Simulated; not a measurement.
# Cu on Pd (Palladium) (100), part 2 of 3

Aim: for Pd (Palladium), compare the adsorption sites of Cu.

DFT RPBE, scalar-relativistic, plane waves, PAW.

### Step 3. Cu at the bridge (Pd-Pd) site

Contents of input.yaml:

```yaml
crystal:
  lattice:
    - [2.8139136295, 0.0, 0.0]
    - [0.0, 2.8139136295, 0.0]
    - [0.0, 0.0, 24.9692122274]
  atoms:
    - { symbol: Pd, position: [0.5, 0.5, 0.34041923] }
    - { symbol: Pd, position: [0.0, 0.0, 0.4201068625] }
    - { symbol: Pd, position: [0.5, 0.5, 0.4990670591] }
    - { symbol: Pd, position: [0.0, 0.0, 0.5777617108] }
    - { symbol: Cu, position: [0.0, 0.5, 0.6706761359] }
basis:
  ecutwfc: 420
kpoints:
  mp_grid: { grid: [10, 10, 1] }
hamiltonian:
  xc: rpbe
scf:
  occupations: { method: gaussian, width: 0.1 }
output:
  forces: true
  eigenvalues: true
  write_density: true
  write_potential: true
  elf: true
  volumetric_format: npy
relax:
  adjacent_minimum: "off"
  f_tol: 0.03
  max_steps: 70
  constraints: [{ sites: [0, 1] }]
efield:
  axis: 3
  dipole_correction: true
```

Started as:

```bash
$ dft run input.yaml --threads 1 --pin off --max-ram 2560MiB --backend cpu --events-out ev --progress --plain --runs-dir out
```

The program printed:

```text
Warning: RAYON_NUM_THREADS=1 ignored (pool sized by the plan → 1); use --threads N
Engine: dft, aarch64-unknown-linux-gnu
Pseudopotentials: kind: paw
Pseudopotential: Pd, paw, valence charge 18, recommended cutoff 420 eV (normal), Pd.paw
Pseudopotential: Cu, paw, valence charge 19, recommended cutoff 420 eV (normal), Cu.paw
Functional definition: RPBE
  parameter kappa = 0.804
  parameter beta = 0.06672455060314922
  exchange = rpbe_x(kappa = kappa, mu = beta*pi^2/3)
  correlation = pbe_c(beta = beta)
Crystal: 5 atoms, lattice volume = 197.709 Å³
Basis set: ecut = 420 eV, 3887 PW (Γ), exchange–correlation on 40×40×360 points (8 copies of the dense FFT grid, shifted against one another)
Bands: 55, of which v1, the nominal top of the filled ones, is band 46 counted from 1 (45 counted from 0)
Symmetry: 4 space group operations
Space group: Pmm2 (ITA 25), of the structure as read, at distance tolerance 5.8e-5 Å
k-points: 36 of 100
Non-local potential: Pd, projectors of the file, l = 0: 2, l = 1: 2, l = 2: 2, l = 3: 1
Non-local potential: Cu, projectors of the file, l = 0: 3, l = 1: 2, l = 2: 3, l = 3: 1
PAW form: soft (Blöchl's): semilocal exchange-correlation on the pseudo side does not see the compensation charge
PAW frozen core: Pd, regenerated for the run's functional, and the local potential with it (the file was generated under x = pbe(κ = 0.804, μ = 0.2195149727645171), c = pbe(β = 0.06672455060314922))
PAW frozen core: Cu, regenerated for the run's functional, and the local potential with it (the file was generated under x = pbe(κ = 0.804, μ = 0.2195149727645171), c = pbe(β = 0.06672455060314922))
PAW one-centre angular grid: Pd, 590 points (default); XC on 64 Gauss nodes
PAW one-centre angular grid: Cu, 590 points (default); XC on 64 Gauss nodes
Initial density: superposition of atomic densities (neutral atoms: chi_scale 0, normalization atom), corrected by the library's trained network
Initial wavefunctions: pseudopotential atomic-orbital guess
Functional: x = rpbe, c = pbe(β = 0.06672455060314922)
SCF iter   1: F=—  HF=-34551.026448 eV  |F-HF|=—  |Δ(HF+E_count)|=         —  Δρ=9.77e-3  dr2=7.51e-1  ethr=1.77e-3  p=0.023 e·Å  D=2.07e-2 V/Å  ΔV_dip=-0.52 eV  dr2_dipole=4.74e-2  V_vac-E_F(+/−)=4.28/4.79 eV  ⟨swp⟩=7.6  Hψ=8188  notcnv=0  defer=10
efield: sawtooth ramp at fractional position 0.9555 (placed from the atoms, in the widest stretch of the axis that holds none; the zero of the levels goes with the place), width 0.1000; the density the first Hamiltonian is built on has a dipole p = 0.023 e·Å; the dipole correction subtracts the counter field D = 2.07e-2 V/Å, which shifts the + side's vacuum level by -0.52 eV against the − side's; the planar-averaged density in the ramp window peaks in size at 2.8e-5 e/Å³
preconditioner: auto → LDOS  [metal: Δε(μ)=0.013 eV  Ē_g=6.553 eV  σ=0.100 eV  W_gap=0.07  n_scr=46 (ndim 8)  ℏωp=18.9 eV  f_vac=0.548  D(μ)=11.79/eV (n_scr^D=130)  β→1.0]
SCF iter   2: F=—  HF=-34551.041278 eV  |F-HF|=—  |Δ(HF+E_count)|=   1.48e-2  Δρ=1.19e-2  dr2=3.05e-1  ethr=8.25e-4  p=0.029 e·Å  D=2.63e-2 V/Å  ΔV_dip=-0.66 eV  dr2_dipole=1.50e-2  V_vac-E_F(+/−)=4.24/4.89 eV  ⟨swp⟩=2.4  Hψ=3085  notcnv=0  defer=90
SCF iter   3: F=—  HF=-34551.010100 eV  |F-HF|=—  |Δ(HF+E_count)|=   3.12e-2  Δρ=4.54e-3  dr2=1.40e-1  ethr=3.35e-4  p=0.025 e·Å  D=2.33e-2 V/Å  ΔV_dip=-0.58 eV  dr2_dipole=1.29e-2  V_vac-E_F(+/−)=4.29/4.88 eV  ⟨swp⟩=2.0  Hψ=2654  notcnv=0  defer=90
SCF iter   4: F=—  HF=-34551.012668 eV  |F-HF|=—  |Δ(HF+E_count)|=   2.57e-3  Δρ=4.17e-3  dr2=8.14e-2  ethr=1.54e-4  p=0.027 e·Å  D=2.47e-2 V/Å  ΔV_dip=-0.62 eV  dr2_dipole=7.24e-3  V_vac-E_F(+/−)=4.25/4.87 eV  ⟨swp⟩=2.5  Hψ=3131  notcnv=0  defer=90
SCF iter   5: F=—  HF=-34551.007430 eV  |F-HF|=—  |Δ(HF+E_count)|=   5.24e-3  Δρ=1.81e-3  dr2=1.23e-2  ethr=8.94e-5  p=0.027 e·Å  D=2.47e-2 V/Å  ΔV_dip=-0.62 eV  dr2_dipole=2.00e-3  V_vac-E_F(+/−)=4.27/4.89 eV  ⟨swp⟩=1.4  Hψ=2029  notcnv=0  defer=90
SCF iter   6: F=—  HF=-34551.007284 eV  |F-HF|=—  |Δ(HF+E_count)|=   1.46e-4  Δρ=1.20e-3  dr2=3.33e-3  ethr=1.36e-5  p=0.027 e·Å  D=2.49e-2 V/Å  ΔV_dip=-0.62 eV  dr2_dipole=2.21e-4  V_vac-E_F(+/−)=4.28/4.90 eV  ⟨swp⟩=2.2  Hψ=2508  notcnv=0  defer=90
SCF iter   7: F=—  HF=-34551.006964 eV  |F-HF|=—  |Δ(HF+E_count)|=   3.20e-4  Δρ=3.07e-4  dr2=3.73e-4  ethr=3.66e-6  p=0.027 e·Å  D=2.51e-2 V/Å  ΔV_dip=-0.63 eV  dr2_dipole=1.12e-6  V_vac-E_F(+/−)=4.28/4.90 eV  ⟨swp⟩=2.0  Hψ=2401  notcnv=0  defer=90
SCF iter   8: F=—  HF=-34551.006985 eV  |F-HF|=—  |Δ(HF+E_count)|=   2.14e-5  Δρ=1.50e-4  dr2=1.76e-4  ethr=4.10e-7  p=0.027 e·Å  D=2.51e-2 V/Å  ΔV_dip=-0.63 eV  dr2_dipole=2.53e-5  V_vac-E_F(+/−)=4.28/4.90 eV  ⟨swp⟩=2.2  Hψ=2486  notcnv=0  defer=90
SCF iter   9: F=—  HF=-34551.006994 eV  |F-HF|=—  |Δ(HF+E_count)|=   8.59e-6  Δρ=7.98e-5  dr2=5.57e-5  ethr=1.93e-7  p=0.027 e·Å  D=2.51e-2 V/Å  ΔV_dip=-0.63 eV  dr2_dipole=1.26e-5  V_vac-E_F(+/−)=4.28/4.90 eV  ⟨swp⟩=2.1  Hψ=2510  notcnv=0  defer=90
SCF iter  10: F=-34551.006993 eV  HF=-34551.006994 eV  |F-HF|=9.48e-7  |Δ(HF+E_count)|=   4.45e-7  Δρ=2.09e-5  dr2=2.67e-6  ethr=2.47e-8  p=0.027 e·Å  D=2.50e-2 V/Å  ΔV_dip=-0.62 eV  dr2_dipole=4.38e-7  V_vac-E_F(+/−)=4.28/4.90 eV  ⟨swp⟩=19.7  Hψ=17728  notcnv=0
SCF 1 converged in 10 iterations: F = -34551.006993 eV  dr2 = 2.67e-6
  Residual-converged pass: ⟨swp⟩=1.0  Hψ=2124  notcnv=0  max |occ|·‖R‖ = 7.0e-9 eV (tolerance 1.0e-8 eV)  dr2=2.67e-6  dr2_onsite=1.13e-7  max |Δocc| = 6.4e-11
relax step   1: F+E_penalty+E_count = -34551.00699260 eV  Δ(F+E_penalty+E_count) = +0.000e0 eV  max|allowed force component| = 7.333e-1 eV/Å  Δτ_max = 0.0000 Å  (10 SCF iters, dr2 threshold 2.25e-5 eV, accepted)
Initial density: handed on by an earlier stage of this run
Initial wavefunctions: those handed on with the density
iter 1 solved again at ethr=1.33e-4 eV; its pass at ethr=3.10e-3 eV (dr2=1.21e-1 eV) is discarded
SCF iter   1: F=—  HF=-34551.081059 eV  |F-HF|=—  |Δ(HF+E_count)|=         —  Δρ=6.55e-3  dr2=8.72e-2  ethr=1.33e-4  p=0.027 e·Å  D=2.50e-2 V/Å  ΔV_dip=-0.62 eV  dr2_dipole=7.34e-3  V_vac-E_F(+/−)=4.29/4.91 eV  ⟨swp⟩=1.5  Hψ=7100  notcnv=0  defer=81
efield: sawtooth ramp at fractional position 0.9555 (handed on by an earlier solve), width 0.1000; the density the first Hamiltonian is built on has a dipole p = 0.027 e·Å; the dipole correction subtracts the counter field D = 2.50e-2 V/Å, which shifts the + side's vacuum level by -0.62 eV against the − side's; the planar-averaged density in the ramp window peaks in size at 9.8e-6 e/Å³
preconditioner: auto → LDOS  [metal: Δε(μ)=0.009 eV  Ē_g=6.625 eV  σ=0.100 eV  W_gap=0.05  n_scr=46 (ndim 8)  ℏωp=18.9 eV  f_vac=0.554  D(μ)=11.63/eV (n_scr^D=128)  β→1.0]
SCF iter   2: F=—  HF=-34551.077481 eV  |F-HF|=—  |Δ(HF+E_count)|=   3.58e-3  Δρ=3.62e-3  dr2=4.42e-2  ethr=9.58e-5  p=0.025 e·Å  D=2.31e-2 V/Å  ΔV_dip=-0.58 eV  dr2_dipole=8.67e-3  V_vac-E_F(+/−)=4.32/4.89 eV  ⟨swp⟩=2.0  Hψ=3583  notcnv=0  defer=81
SCF iter   3: F=—  HF=-34551.075810 eV  |F-HF|=—  |Δ(HF+E_count)|=   1.67e-3  Δρ=4.35e-3  dr2=3.96e-2  ethr=4.86e-5  p=0.030 e·Å  D=2.72e-2 V/Å  ΔV_dip=-0.68 eV  dr2_dipole=4.23e-3  V_vac-E_F(+/−)=4.21/4.89 eV  ⟨swp⟩=2.0  Hψ=3769  notcnv=0  defer=81
SCF iter   4: F=—  HF=-34551.072421 eV  |F-HF|=—  |Δ(HF+E_count)|=   3.39e-3  Δρ=9.98e-4  dr2=6.82e-3  ethr=4.36e-5  p=0.029 e·Å  D=2.69e-2 V/Å  ΔV_dip=-0.67 eV  dr2_dipole=8.39e-4  V_vac-E_F(+/−)=4.22/4.89 eV  ⟨swp⟩=2.0  Hψ=2413  notcnv=0  defer=82
SCF iter   5: F=—  HF=-34551.072250 eV  |F-HF|=—  |Δ(HF+E_count)|=   1.71e-4  Δρ=9.21e-4  dr2=1.46e-3  ethr=7.50e-6  p=0.030 e·Å  D=2.73e-2 V/Å  ΔV_dip=-0.68 eV  dr2_dipole=4.53e-5  V_vac-E_F(+/−)=4.21/4.89 eV  ⟨swp⟩=2.1  Hψ=2401  notcnv=0  defer=83
SCF iter   6: F=—  HF=-34551.072137 eV  |F-HF|=—  |Δ(HF+E_count)|=   1.13e-4  Δρ=2.09e-4  dr2=1.92e-4  ethr=1.60e-6  p=0.030 e·Å  D=2.74e-2 V/Å  ΔV_dip=-0.68 eV  dr2_dipole=6.41e-7  V_vac-E_F(+/−)=4.21/4.89 eV  ⟨swp⟩=2.0  Hψ=2386  notcnv=0  defer=83
SCF iter   7: F=—  HF=-34551.072182 eV  |F-HF|=—  |Δ(HF+E_count)|=   4.52e-5  Δρ=7.65e-5  dr2=4.06e-5  ethr=2.11e-7  p=0.030 e·Å  D=2.75e-2 V/Å  ΔV_dip=-0.69 eV  dr2_dipole=4.30e-6  V_vac-E_F(+/−)=4.20/4.89 eV  ⟨swp⟩=1.9  Hψ=2506  notcnv=0  defer=83
SCF iter   8: F=-34551.072182 eV  HF=-34551.072187 eV  |F-HF|=5.77e-6  |Δ(HF+E_count)|=   5.39e-6  Δρ=2.87e-5  dr2=4.87e-6  ethr=3.69e-8  p=0.030 e·Å  D=2.76e-2 V/Å  ΔV_dip=-0.69 eV  dr2_dipole=1.83e-6  V_vac-E_F(+/−)=4.20/4.89 eV  ⟨swp⟩=18.9  Hψ=19469  notcnv=0
SCF 2 converged in 8 iterations: F = -34551.072182 eV  dr2 = 4.87e-6
  Residual-converged pass: ⟨swp⟩=1.0  Hψ=2125  notcnv=0  max |occ|·‖R‖ = 7.0e-9 eV (tolerance 1.0e-8 eV)  dr2=4.87e-6  dr2_onsite=2.93e-7  max |Δocc| = 1.4e-11
relax step   2: F+E_penalty+E_count = -34551.07218164 eV  Δ(F+E_penalty+E_count) = -6.519e-2 eV  max|allowed force component| = 4.608e-2 eV/Å  Δτ_max = 0.1161 Å  (8 SCF iters, dr2 threshold 3.36e-5 eV, accepted)
SCF iter   1: F=—  HF=-34551.072852 eV  |F-HF|=—  |Δ(HF+E_count)|=         —  Δρ=1.00e-3  dr2=3.18e-3  ethr=2.33e-5  p=0.030 e·Å  D=2.76e-2 V/Å  ΔV_dip=-0.69 eV  dr2_dipole=7.45e-4  V_vac-E_F(+/−)=4.20/4.89 eV  ⟨swp⟩=3.0  Hψ=4255  notcnv=0  defer=86
efield: sawtooth ramp at fractional position 0.9555 (handed on by an earlier solve), width 0.1000; the density the first Hamiltonian is built on has a dipole p = 0.030 e·Å; the dipole correction subtracts the counter field D = 2.76e-2 V/Å, which shifts the + side's vacuum level by -0.69 eV against the − side's; the planar-averaged density in the ramp window peaks in size at 9.1e-6 e/Å³
preconditioner: auto → LDOS  [metal: Δε(μ)=0.014 eV  Ē_g=6.629 eV  σ=0.100 eV  W_gap=0.08  n_scr=46 (ndim 8)  ℏωp=18.9 eV  f_vac=0.554  D(μ)=11.73/eV (n_scr^D=130)  β→1.0]
SCF iter   2: F=—  HF=-34551.072780 eV  |F-HF|=—  |Δ(HF+E_count)|=   7.19e-5  Δρ=7.27e-4  dr2=1.94e-3  ethr=3.49e-6  p=0.030 e·Å  D=2.73e-2 V/Å  ΔV_dip=-0.68 eV  dr2_dipole=3.22e-4  V_vac-E_F(+/−)=4.21/4.89 eV  ⟨swp⟩=2.0  Hψ=3498  notcnv=0  defer=86
SCF iter   3: F=—  HF=-34551.072524 eV  |F-HF|=—  |Δ(HF+E_count)|=   2.56e-4  Δρ=6.04e-4  dr2=7.45e-4  ethr=2.13e-6  p=0.030 e·Å  D=2.76e-2 V/Å  ΔV_dip=-0.69 eV  dr2_dipole=8.83e-5  V_vac-E_F(+/−)=4.20/4.89 eV  ⟨swp⟩=2.0  Hψ=3066  notcnv=0  defer=86
SCF iter   4: F=—  HF=-34551.072430 eV  |F-HF|=—  |Δ(HF+E_count)|=   9.44e-5  Δρ=1.37e-4  dr2=1.01e-4  ethr=8.19e-7  p=0.030 e·Å  D=2.75e-2 V/Å  ΔV_dip=-0.69 eV  dr2_dipole=1.91e-5  V_vac-E_F(+/−)=4.20/4.89 eV  ⟨swp⟩=2.0  Hψ=2496  notcnv=0  defer=86
SCF iter   5: F=—  HF=-34551.072417 eV  |F-HF|=—  |Δ(HF+E_count)|=   1.24e-5  Δρ=7.15e-5  dr2=3.24e-5  ethr=1.11e-7  p=0.030 e·Å  D=2.76e-2 V/Å  ΔV_dip=-0.69 eV  dr2_dipole=8.62e-6  V_vac-E_F(+/−)=4.20/4.89 eV  ⟨swp⟩=2.0  Hψ=2750  notcnv=0  defer=86
SCF iter   6: F=—  HF=-34551.072387 eV  |F-HF|=—  |Δ(HF+E_count)|=   3.00e-5  Δρ=3.08e-5  dr2=7.66e-6  ethr=3.57e-8  p=0.030 e·Å  D=2.76e-2 V/Å  ΔV_dip=-0.69 eV  dr2_dipole=1.09e-6  V_vac-E_F(+/−)=4.20/4.89 eV  ⟨swp⟩=1.1  Hψ=1910  notcnv=0  defer=86
SCF iter   7: F=—  HF=-34551.072388 eV  |F-HF|=—  |Δ(HF+E_count)|=   7.62e-7  Δρ=1.31e-5  dr2=1.08e-6  ethr=8.42e-9  p=0.030 e·Å  D=2.76e-2 V/Å  ΔV_dip=-0.69 eV  dr2_dipole=9.48e-10  V_vac-E_F(+/−)=4.20/4.89 eV  ⟨swp⟩=1.4  Hψ=1976  notcnv=0  defer=86
SCF iter   8: F=—  HF=-34551.072389 eV  |F-HF|=—  |Δ(HF+E_count)|=   3.37e-7  Δρ=6.09e-6  dr2=1.65e-7  ethr=1.19e-9  p=0.030 e·Å  D=2.76e-2 V/Å  ΔV_dip=-0.69 eV  dr2_dipole=1.05e-11  V_vac-E_F(+/−)=4.20/4.89 eV  ⟨swp⟩=1.9  Hψ=2343  notcnv=0  defer=86
SCF iter   9: F=-34551.072389 eV  HF=-34551.072389 eV  |F-HF|=3.78e-10  |Δ(HF+E_count)|=   9.20e-8  Δρ=3.05e-6  dr2=3.60e-8  ethr=1.10e-10  p=0.030 e·Å  D=2.76e-2 V/Å  ΔV_dip=-0.69 eV  dr2_dipole=2.86e-9  V_vac-E_F(+/−)=4.20/4.89 eV  ⟨swp⟩=16.2  Hψ=14238  notcnv=0
SCF 3 converged in 9 iterations: F = -34551.072389 eV  dr2 = 3.60e-8
relax step   3: F+E_penalty+E_count = -34551.07238866 eV  Δ(F+E_penalty+E_count) = -2.070e-4 eV  max|allowed force component| = 1.523e-2 eV/Å  Δτ_max = 0.0157 Å  (9 SCF iters, accepted)
WARN: The input density's exchange-correlation potential varies sharply where the density is thin. Do not read a vacuum level from v_tot or v_xc, or from such a field of the output density. On a cell that repeats whose density bears no net charge and no dipole along the vacuum's axis use v_es (v_loc + v_h of the components); under efield.dipole_correction with no amplitude use v_es + v_field, which holds any external_charges[].barrier, or the levels of the report's work_function block, which leave it out; under a non-zero efield.amplitude the vacuum is tilted and has no level; on a cell that repeats and bears such a dipole with no correction it is tilted too, and efield.dipole_correction with no amplitude gives each side of its ramp a level where efield: is served; in a cell that repeats whose density bears a net charge (total_charge, or a fill off its count) it is curved and has none; of a slab under crystal.periodic whose density bears no net charge use v_es, which has a level on each side, short of where the two are joined; of another it falls or rises all the way out and has none; of a slab beside external_charges read slab_vacuum_level instead, which it has where they leave it neutral. The grid or the basis barely resolves most such structure, and the values can differ between equally converged runs; as a rule a tighter scf.convergence.dr2_threshold does not remove it. Where the density itself ripples (under the LDA too) a higher basis.ecutwfc lessens it. The files hold the spikes' plane waves up to the density's cutoff. Files: v_tot and the like, and their columns of v_z.tsv (output.write_potential); v_xc and the like, and their columns of v_comp_z.tsv (output.write_potential_components); where files of the output density stand in their place, no point of their own thin density is over the threshold below, and this is of outcome.potential() and, of a run that writes arrays (npy), the arrays of these names. Measured: with its Gaussian average of σ = 0.25 Å subtracted twice, the exchange-correlation potential is over 0.1 eV at 79 of the grid points where the equally averaged density (valence and model cores) is under 1e-3 e/Å³, and 0.167 eV at the most among them, at an averaged density of 9.5e-7 e/Å³. See output.write_potential in the manual, Limitations
SCF converged after 9 iterations
Free energy (F): -34551.072389 eV
Harris-Foulkes:  -34551.072389 eV  (|F-HF|=3.78e-10)
Internal energy: -34551.013779 eV  (E = F + TS)
E sigma→0 (E₀):  -34551.043084 eV
Entropy (-TS):   -0.058610 eV (-11.722 meV/atom)
Fermi energy:    3.995919 eV
Dipole field:    D = 0.027517 V/Å  (p = 0.030066 e·Å, saw-weighted, corrected)
Work function:   Φ+ = 4.2043 eV   Φ− = 4.8914 eV
Levels:          The Fermi level and band energies are counted from a zero that moves with the ramp; work functions are not
--- Per-component energies (eV) ---
  E_band       = -2234.786831
  E_kinetic    = 2349.848193
  E_local      = -153358.839792  (includes V_loc(G=0)·N_el)
  E_nonlocal   = 1266.249240
  E_hartree    = 75122.875778
  E_xc         = -758.958440
  E_vxc        = -952.786481  (∫ρ·V_xc dr)
  E_paw        = -16709.709514  (= ΣΔE_a)
  E_vpaw       = -1785.172139  (= ΣTr[D̂ρ^β])
  E_aug_tail   = 0.001162  (compensation charges beyond the density's cutoff)
  E_efield     = 0.000414  (sawtooth field / dipole correction)
  E_vefield    = 0.163653  (∫n·V_field dr)
  E_ewald      = 57537.996807
  E_core_change = -0.477627  (= ΣΔE_core)
  E_smearing   = -0.058610  (= −TS)
  E_closure    = 0.000000  (closes the sum)
  Σ components = -34551.072389   (vs F -34551.072389, Δ=0.00e0)
--- Forces (eV/Å), atoms counted from 1 ---
  atom   1  Pd     0.00000000     0.00000000     0.09435260
  atom   2  Pd    -0.00000000     0.00000000    -0.09240700
  atom   3  Pd    -0.00000000     0.00000000    -0.01523332
  atom   4  Pd     0.00000000     0.00000000     0.01039652
  atom   5  Cu     0.00000000     0.00000000     0.00291350
  max |Σ_I F_I| component: 2.23e-5 eV/Å
--- Band table (eV; the first three rows and the last of 36) ---
  k-point 0: bands = ["-107.5231", "-79.9067", "-79.8726", "-79.7542", "-79.4147", "-64.8429", "-64.8426", "-64.8278", "-45.7205", "-45.5887", "-45.5653", "-45.5641", "-45.4955", "-45.4905", "-45.4693", "-45.4027", "-45.3685", "-45.1359", "-45.1354", "-45.0270", "-2.1801", "-1.2348", "-0.6067", "-0.3599", "-0.1218", "0.0670", "0.2040", "0.8013", "1.3017", "1.6446", "1.7106", "1.7288", "2.1138", "2.3228", "2.3510", "2.5812", "2.7620", "2.7816", "2.8116", "2.9315", "3.0578", "3.4145", "3.4390", "3.5516", "3.5596", "3.7557", "3.9657", "4.0631", "4.0875", "5.1491", "6.5349", "8.1071", "8.8768", "9.3941", "10.7314"]
  k-point 1: bands = ["-107.5230", "-79.9048", "-79.8718", "-79.7530", "-79.4134", "-64.8442", "-64.8427", "-64.8277", "-45.7162", "-45.6088", "-45.5625", "-45.5595", "-45.5175", "-45.4901", "-45.4664", "-45.4174", "-45.3676", "-45.1517", "-45.1343", "-45.0256", "-1.9607", "-1.0480", "-0.4676", "-0.2328", "0.0158", "0.2377", "0.2964", "0.8673", "1.3542", "1.5854", "1.7007", "1.7675", "1.9371", "2.2869", "2.3058", "2.5471", "2.7049", "2.7064", "2.8389", "2.8908", "3.0543", "3.1555", "3.3503", "3.5019", "3.5753", "3.6504", "3.8908", "4.0981", "4.1432", "5.6359", "7.1120", "8.3168", "9.1002", "9.5847", "10.9408"]
  k-point 2: bands = ["-107.5227", "-79.8998", "-79.8697", "-79.7499", "-79.4101", "-64.8486", "-64.8424", "-64.8274", "-45.7071", "-45.6517", "-45.5644", "-45.5576", "-45.5547", "-45.4890", "-45.4732", "-45.4497", "-45.3654", "-45.1927", "-45.1315", "-45.0222", "-1.3646", "-0.6228", "-0.2381", "0.1563", "0.2242", "0.4354", "0.8288", "1.2833", "1.3460", "1.5855", "1.6693", "1.8126", "1.8532", "2.0631", "2.1512", "2.4004", "2.5419", "2.5690", "2.7597", "2.9064", "2.9708", "2.9730", "3.0451", "3.4368", "3.5056", "3.5232", "3.8874", "4.0732", "4.8502", "6.5900", "8.1955", "8.9518", "9.7805", "10.1497", "11.5692"]
  k-point 35: bands = ["-107.5209", "-79.8725", "-79.8521", "-79.7287", "-79.3881", "-64.8586", "-64.8435", "-64.8401", "-45.7391", "-45.7325", "-45.6422", "-45.6342", "-45.5990", "-45.5904", "-45.5486", "-45.5136", "-45.4843", "-45.2864", "-45.2861", "-45.0054", "-0.5335", "-0.4773", "-0.2757", "-0.2306", "0.1260", "0.3531", "0.5564", "0.6778", "1.5709", "1.6680", "1.7199", "2.3357", "2.3426", "2.8257", "3.2233", "3.2428", "3.2466", "3.6327", "3.6880", "3.7016", "3.7992", "4.2441", "4.2860", "4.3774", "4.5711", "8.0455", "8.3473", "8.9775", "9.1408", "9.9115", "10.4788", "11.5031", "12.7937", "12.9444", "13.9815"]
--- Relaxed structure (3 steps of the walk, 3 accepted, 0 SCFs on fresh bases) ---
  F+E_penalty+E_count = -34551.07238866 eV   max|allowed force component| = 1.523e-2 eV/Å
  atoms:
    - { symbol: Pd, position: [0.5, 0.5, 0.3404192300000001] }
    - { symbol: Pd, position: [0.0, 0.0, 0.42010686250000007] }
    - { symbol: Pd, position: [0.5, 0.5, 0.49973006572733986] }
    - { symbol: Pd, position: [3.2829885105459903e-18, 0.0, 0.5799833513635161] }
    - { symbol: Cu, position: [-7.723024110247883e-18, 0.5, 0.6654498661213448] }
```

Wall time 4 min (1 thread of Arm Neoverse N1, shared host); peak memory 0.57 GiB.

The steps of the relaxation:

| step | energy from step 1 (eV/cell) | largest force component (eV/Å) |
| --- | --- | --- |
| 1 | 0.0000 | 0.7333 |
| 2 | -0.0652 | 0.0461 |
| 3 | -0.0654 | 0.0152 |

Step 1 is the start.

From the log: work function 4.20 eV (top face), 4.89 eV (bottom face); dipole along +c 0.030 e·Å per cell.

Density in a lattice plane of the grid's cell (edges 2.81 and 24.97 Å, at 0.500 of the third edge), which holds Pd and Cu.

Ten even steps from ' ' (0.00 e/Å³) to '@' (18.47 e/Å³):
```
            
            
            
            
            
            
@@::      ::
            
            
    ==##==  
            
            
    --**--  
            
            
            
            
            
            
            
```
Columns run along the first of these edges and rows up along the second, over one cell in 6 and 20 even steps from the bottom left corner. Atoms in the plane (fractional): Pd at (0.50, 0.34), Pd at (0.50, 0.50), Cu at (1.00, 0.67).

ELF in the same plane.

Ten even steps from ' ' (0.00) to '@' (0.53):
```
            
            
            
            
            
--::------::
@@++::--::++
==--::::::--
------------
--**@@++@@**
------------
------------
--++@@##@@++
::--==**==--
            
            
            
            
            
            
```
Columns run along the first of these edges and rows up along the second, over one cell in 6 and 20 even steps from the bottom left corner. Atoms in the plane (fractional): Pd at (0.50, 0.34), Pd at (0.50, 0.50), Cu at (1.00, 0.67).

Both are smooth fields of the valence electrons: close to the nuclei they are not physical.

[end of part 2 of 3]
